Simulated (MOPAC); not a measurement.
# PM7 run of C14H10 (phenanthrene)

What is the adiabatic ionisation energy of C14H10 (phenanthrene) at PM7? 

Program for the calculation: MOPAC 23.2.5.

8 further runs of the same task are left out: 8 set aside as unsound or not needed.

**Experimental background.**

CRC Handbook of Chemistry and Physics quotes, for the gas at 298.15 K: heat of formation 49.6 kcal/mol.

How close the calculation comes is told below.

### 1 The molecule

C14H10: 24 atoms, total charge 0, spin state singlet. SMILES: `c1ccc2c(c1)ccc1ccccc12`. All atoms were displaced at random from a relaxed shape. The run starts from this shape.

Some bond lengths: C1–C2 1.416 Å, C2–C3 1.361 Å, C3–C4 1.385 Å, C4–C5 1.433 Å, C1–C6 1.344 Å, C5–C6 1.393 Å, C5–C7 1.441 Å, C7–C8 1.364 Å, C8–C9 1.399 Å, C9–C10 1.408 Å, C10–C11 1.354 Å, C11–C12 1.434 Å, C12–C13 1.371 Å, C4–C14 1.453 Å, C9–C14 1.411 Å, C13–C14 1.412 Å. Some angles: C1–C2–C3 120.1°, C2–C1–C6 118.8°, C2–C3–C4 122.7°, C3–C4–C5 116.5°, C3–C4–C14 124.8°, C5–C4–C14 118.6°, C4–C5–C6 119.9°, C4–C5–C7 119.0°, C6–C5–C7 121.0°, C1–C6–C5 121.9°.

### 2 A structure relaxation at PM7

File input.mop:

```
GNORM=0.05 DISP PRECISE BONDS CYCLES=300 PM7 THREADS=1 AUX(PRECISION=6)
C14H10 charge 0
c1ccc2c(c1)ccc1ccccc12
C     -3.480996    -0.672873     0.076863
C     -2.750699    -1.190796     1.173427
C     -1.407693    -0.985397     1.258334
C     -0.693529    -0.301392     0.289196
C     -1.447024     0.220955    -0.811914
C     -2.818333    -0.014048    -0.888993
C     -0.757144     0.939809    -1.852290
C      0.585566     1.167069    -1.779535
C      1.345996     0.666906    -0.716838
C      2.737886     0.874824    -0.666016
C      3.504854     0.429012     0.356548
C      2.884083    -0.302296     1.422382
C      1.539035    -0.561487     1.378057
C      0.735503    -0.044971     0.337965
H     -4.542393    -0.834721     0.036270
H     -3.285907    -1.749079     1.942027
H     -0.881914    -1.398643     2.097396
H     -3.358230     0.420558    -1.732508
H     -1.336200     1.333255    -2.667087
H      1.093831     1.731204    -2.563962
H      3.207561     1.461944    -1.471418
H      4.559495     0.590156     0.376054
H      3.480152    -0.682929     2.212167
H      1.104269    -1.111554     2.184363
```

The run is started by

```bash
mopac input.mop
```

input.out:

```text
MOPAC v23.2.5
PM7 CALCULATION RESULTS
[...]
 *  GNORM      - EXIT WHEN GRADIENT NORM DROPS BELOW 0.050
[...]
           Empirical Formula: C14 H10  =    24 atoms
      MOLECULAR POINT GROUP   :   C2v
[...]
 CYCLE:     1 TIME:   0.016 TIME LEFT:  2.00D  GRAD.:   143.495 HEAT:  60.08311
[...]
 CYCLE:    55 TIME:   0.008 TIME LEFT:  2.00D  GRAD.:     0.046 HEAT:  54.57556
[...]
     SCF FIELD WAS ACHIEVED
[...]
                              SUM =         54.57556 KCAL/MOL = FINAL HEAT OF FORMATION
          TOTAL ENERGY            =      -1854.14470 EV
          ELECTRONIC ENERGY       =     -11155.28568 EV
          CORE-CORE REPULSION     =       9301.14098 EV
          COSMO AREA              =        209.66 SQUARE ANGSTROMS
          COSMO VOLUME            =        220.52 CUBIC ANGSTROMS
          GRADIENT NORM           =          0.04620          =       0.00943 PER ATOM
          IONIZATION POTENTIAL    =          8.828068 EV
          HOMO LUMO ENERGIES (EV) =         -8.828 -0.649
          NO. OF FILLED LEVELS    =         33
          MOLECULAR WEIGHT        =        178.2330         POINT GROUP:  C2v
[...]
              NET ATOMIC CHARGES AND DIPOLE CONTRIBUTIONS
  ATOM NO.   TYPE          CHARGE      No. of ELECS.   s-Pop       p-Pop
    1          C          -0.146516        4.1465     1.08260     3.06392
    2          C          -0.142052        4.1421     1.08250     3.05955
    3          C          -0.152282        4.1523     1.08375     3.06853
    4          C          -0.012107        4.0121     1.06486     2.94725
    5          C          -0.007618        4.0076     1.06282     2.94479
    6          C          -0.149670        4.1497     1.08463     3.06504
    7          C          -0.152623        4.1526     1.08521     3.06742
    8          C          -0.152627        4.1526     1.08521     3.06742
    9          C          -0.007624        4.0076     1.06282     2.94480
   10          C          -0.149677        4.1497     1.08463     3.06505
   11          C          -0.146514        4.1465     1.08260     3.06391
   12          C          -0.142047        4.1420     1.08251     3.05954
[...]
 DIPOLE           X         Y         Z       TOTAL
 POINT-CHG.     0.001    -0.007     0.011     0.013
 HYBRID        -0.000     0.004    -0.007     0.009
 SUM            0.000    -0.002     0.003     0.004
[...]
 * JOB ENDED NORMALLY *
[...]
```

It took 0.48 s on 1 thread of Intel Xeon Platinum 8488C (Sapphire Rapids), shared host.

Step by step:

```
step  energy from the first frame kept (eV)  largest force (eV/Å)
   0                                 0.0000                2.3251
   3                                -0.2157                0.5921
   6                                -0.2325                0.2189
   9                                -0.2353                0.1500
  12                                -0.2367                0.1422
  15                                -0.2374                0.0777
  18                                -0.2378                0.0944
  21                                -0.2378                0.1270
  24                                -0.2385                0.0559
  27                                -0.2387                0.0210
  30                                -0.2388                0.0118
  33                                -0.2388                0.0068
  36                                -0.2388                0.0030
  39                                -0.2388                0.0014
  42                                -0.2388                0.0037
  45                                -0.2388                0.0024
  48                                -0.2388                0.0022
  51                                -0.2388                0.0028
  54                                -0.2388                0.0006
```

After the run. Some bond lengths: C1–C2 1.407 Å, C2–C3 1.379 Å, C3–C4 1.413 Å, C4–C5 1.409 Å, C1–C6 1.378 Å, C5–C6 1.412 Å, C5–C7 1.438 Å, C7–C8 1.355 Å, C8–C9 1.438 Å, C9–C10 1.412 Å, C10–C11 1.378 Å, C11–C12 1.407 Å, C12–C13 1.379 Å, C4–C14 1.448 Å, C9–C14 1.409 Å, C13–C14 1.413 Å. Some angles: C1–C2–C3 120.3°, C2–C1–C6 119.9°, C2–C3–C4 120.9°, C3–C4–C5 118.6°, C3–C4–C14 122.1°, C5–C4–C14 119.3°, C4–C5–C6 119.9°, C4–C5–C7 120.0°, C6–C5–C7 120.1°, C1–C6–C5 120.4°.

### 3 The doublet cation: a geometry optimisation at PM7

File c14h10.mop:

```
cycles=300 charge=1 disp doublet gnorm=0.05 pm7 aux(precision=9) threads=1
optimise of C14H10

C     -3.478758 1    -0.689848 1     0.096406 1
C     -2.751283 1    -1.200243 1     1.186862 1
C     -1.388852 1    -1.000843 1     1.268747 1
C     -0.699388 1    -0.284535 1     0.265242 1
C     -1.433193 1     0.224432 1    -0.824000 1
C     -2.827924 1     0.012910 1    -0.894848 1
C     -0.761758 1     0.958696 1    -1.862172 1
C      0.575867 1     1.170224 1    -1.807295 1
C      1.355727 1     0.664642 1    -0.710048 1
C      2.748935 1     0.892952 1    -0.667144 1
C      3.503537 1     0.410539 1     0.380666 1
C      2.884186 1    -0.314225 1     1.415047 1
C      1.524376 1    -0.544032 1     1.385998 1
C      0.729820 1    -0.059611 1     0.323234 1
H     -4.552852 1    -0.855102 1     0.045120 1
H     -3.274135 1    -1.753703 1     1.964727 1
H     -0.837140 1    -1.401028 1     2.118633 1
H     -3.381561 1     0.412455 1    -1.742785 1
H     -1.361579 1     1.336836 1    -2.689115 1
H      1.094174 1     1.725419 1    -2.588164 1
H      3.218410 1     1.454885 1    -1.472734 1
H      4.576881 1     0.584406 1     0.417158 1
H      3.488524 1    -0.691625 1     2.237928 1
H      1.056868 1    -1.106700 1     2.193273 1
```

The run is started by

```bash
mopac c14h10.mop
```

c14h10.out:

```text
MOPAC v23.2.5
PM7 CALCULATION RESULTS
[...]
 *  GNORM      - EXIT WHEN GRADIENT NORM DROPS BELOW 0.050
[...]
           Empirical Formula: C14 H10  =    24 atoms
      MOLECULAR POINT GROUP   :   C2v
[...]
 CYCLE:     1 TIME:   0.023 TIME LEFT:  2.00D  GRAD.:   148.341 HEAT:  247.2267
[...]
 CYCLE:    40 TIME:   0.008 TIME LEFT:  2.00D  GRAD.:     0.037 HEAT:  242.7071
[...]
     SCF FIELD WAS ACHIEVED
[...]
                              SUM =        242.70707 KCAL/MOL = FINAL HEAT OF FORMATION
          TOTAL ENERGY            =      -1845.98694 EV
          ELECTRONIC ENERGY       =     -11122.23298 EV
          CORE-CORE REPULSION     =       9276.24604 EV
          COSMO AREA              =        208.11 SQUARE ANGSTROMS
          COSMO VOLUME            =        219.19 CUBIC ANGSTROMS
          GRADIENT NORM           =          0.03692          =       0.00754 PER ATOM
          IONIZATION POTENTIAL    =         13.160129 EV
          ALPHA SOMO LUMO (EV)    =        -13.160 -5.668
          BETA  SOMO LUMO (EV)    =        -13.519 -7.438
          NO. OF ALPHA ELECTRONS  =         33
          NO. OF BETA  ELECTRONS  =         32
          MOLECULAR WEIGHT        =        178.2330         POINT GROUP:  C2v
[...]
              NET ATOMIC CHARGES AND DIPOLE CONTRIBUTIONS
  ATOM NO.   TYPE          CHARGE      No. of ELECS.   s-Pop       p-Pop
    1          C          -0.172971        4.1730     1.08927     3.08370
    2          C          -0.003656        4.0037     1.10815     2.89550
    3          C          -0.155222        4.1552     1.09253     3.06269
    4          C           0.028506        3.9715     1.07366     2.89783
    5          C          -0.073135        4.0731     1.06484     3.00830
    6          C          -0.031808        4.0318     1.10467     2.92714
    7          C          -0.025790        4.0258     1.11438     2.91140
    8          C          -0.025629        4.0256     1.11441     2.91122
    9          C          -0.073262        4.0733     1.06481     3.00845
   10          C          -0.031666        4.0317     1.10470     2.92697
   11          C          -0.172926        4.1729     1.08927     3.08365
   12          C          -0.003816        4.0038     1.10813     2.89569
[...]
 DIPOLE           X         Y         Z       TOTAL
 POINT-CHG.    -0.035     0.413    -0.719     0.830
 HYBRID        -0.005     0.061    -0.103     0.120
 SUM           -0.040     0.474    -0.822     0.950
[...]
                    (S**2)  =    0.904169
[...]
 * JOB ENDED NORMALLY *
[...]
```

Run time: 0.48 s. Hardware: 1 thread of Intel Xeon Platinum 8488C (Sapphire Rapids), shared host.

Step by step:

```
step  energy from the first frame kept (eV)  largest force (eV/Å)
   0                                 0.0000                3.3951
   2                                -0.1697                0.9474
   4                                -0.1769                0.6128
   6                                -0.1899                0.2028
   8                                -0.1915                0.2220
  10                                -0.1932                0.1949
  12                                -0.1942                0.1397
  14                                -0.1949                0.1359
  16                                -0.1951                0.1351
  18                                -0.1956                0.0717
  20                                -0.1956                0.0667
  22                                -0.1957                0.0618
  24                                -0.1958                0.0322
  26                                -0.1958                0.0207
  28                                -0.1959                0.0121
  30                                -0.1960                0.0193
  32                                -0.1960                0.0134
  34                                -0.1960                0.0050
  36                                -0.1960                0.0020
  38                                -0.1960                0.0009
  39                                -0.1960                0.0007
```

After the run. Some bond lengths: C1–C2 1.401 Å, C2–C3 1.402 Å, C3–C4 1.391 Å, C4–C5 1.432 Å, C1–C6 1.381 Å, C5–C6 1.427 Å, C5–C7 1.398 Å, C7–C8 1.407 Å, C8–C9 1.399 Å, C9–C10 1.427 Å, C10–C11 1.381 Å, C11–C12 1.401 Å, C12–C13 1.402 Å, C4–C14 1.457 Å, C9–C14 1.432 Å, C13–C14 1.391 Å. Some angles: C1–C2–C3 120.6°, C2–C1–C6 119.9°, C2–C3–C4 120.9°, C3–C4–C5 118.8°, C3–C4–C14 122.4°, C5–C4–C14 118.8°, C4–C5–C6 119.4°, C4–C5–C7 120.4°, C6–C5–C7 120.2°, C1–C6–C5 120.4°.

### 4 Summary of results

At PM7:

```
                                                               quantity           value
                                    run 1, PM7: total energy at the end    -68.13856 Eh
                                              run 1, PM7: dipole moment          0.00 D
                                                run 1, PM7: HOMO energy        -8.83 eV
                                                run 1, PM7: LUMO energy        -0.65 eV
                                              run 1, PM7: HOMO–LUMO gap         8.18 eV
                                          run 1, PM7: dispersion energy   -19.29 kJ/mol
                                          run 1, PM7: heat of formation   54.6 kcal/mol
                                doublet cation: total energy at the end    -67.83877 Eh
                             doublet cation: HOMO energy (over α and β)       -13.16 eV
                             doublet cation: LUMO energy (over α and β)        -7.44 eV
                                      doublet cation: dispersion energy   -19.25 kJ/mol
                                      doublet cation: heat of formation  242.7 kcal/mol
                                                   doublet cation: ⟨S²⟩           0.904
adiabatic ionisation energy (to the doublet cation, no zero-point term)        8.158 eV
```

What this shows: The adiabatic ionisation energy (to the doublet cation, no zero-point term) is 8.16 eV (787 kJ/mol). The optimisation (run 1, PM7) took 54 steps and changed the energy by -0.239 eV. The measured heat of formation at 298 K is 49.6 kcal/mol (CRC Handbook of Chemistry and Physics); the method is off by +5.0 kcal/mol. ⟨S²⟩ (doublet cation) is 0.90 where a pure doublet has 0.75: the reference is spin-contaminated. The optimisation (doublet cation) took 39 steps and changed the energy by -0.196 eV.
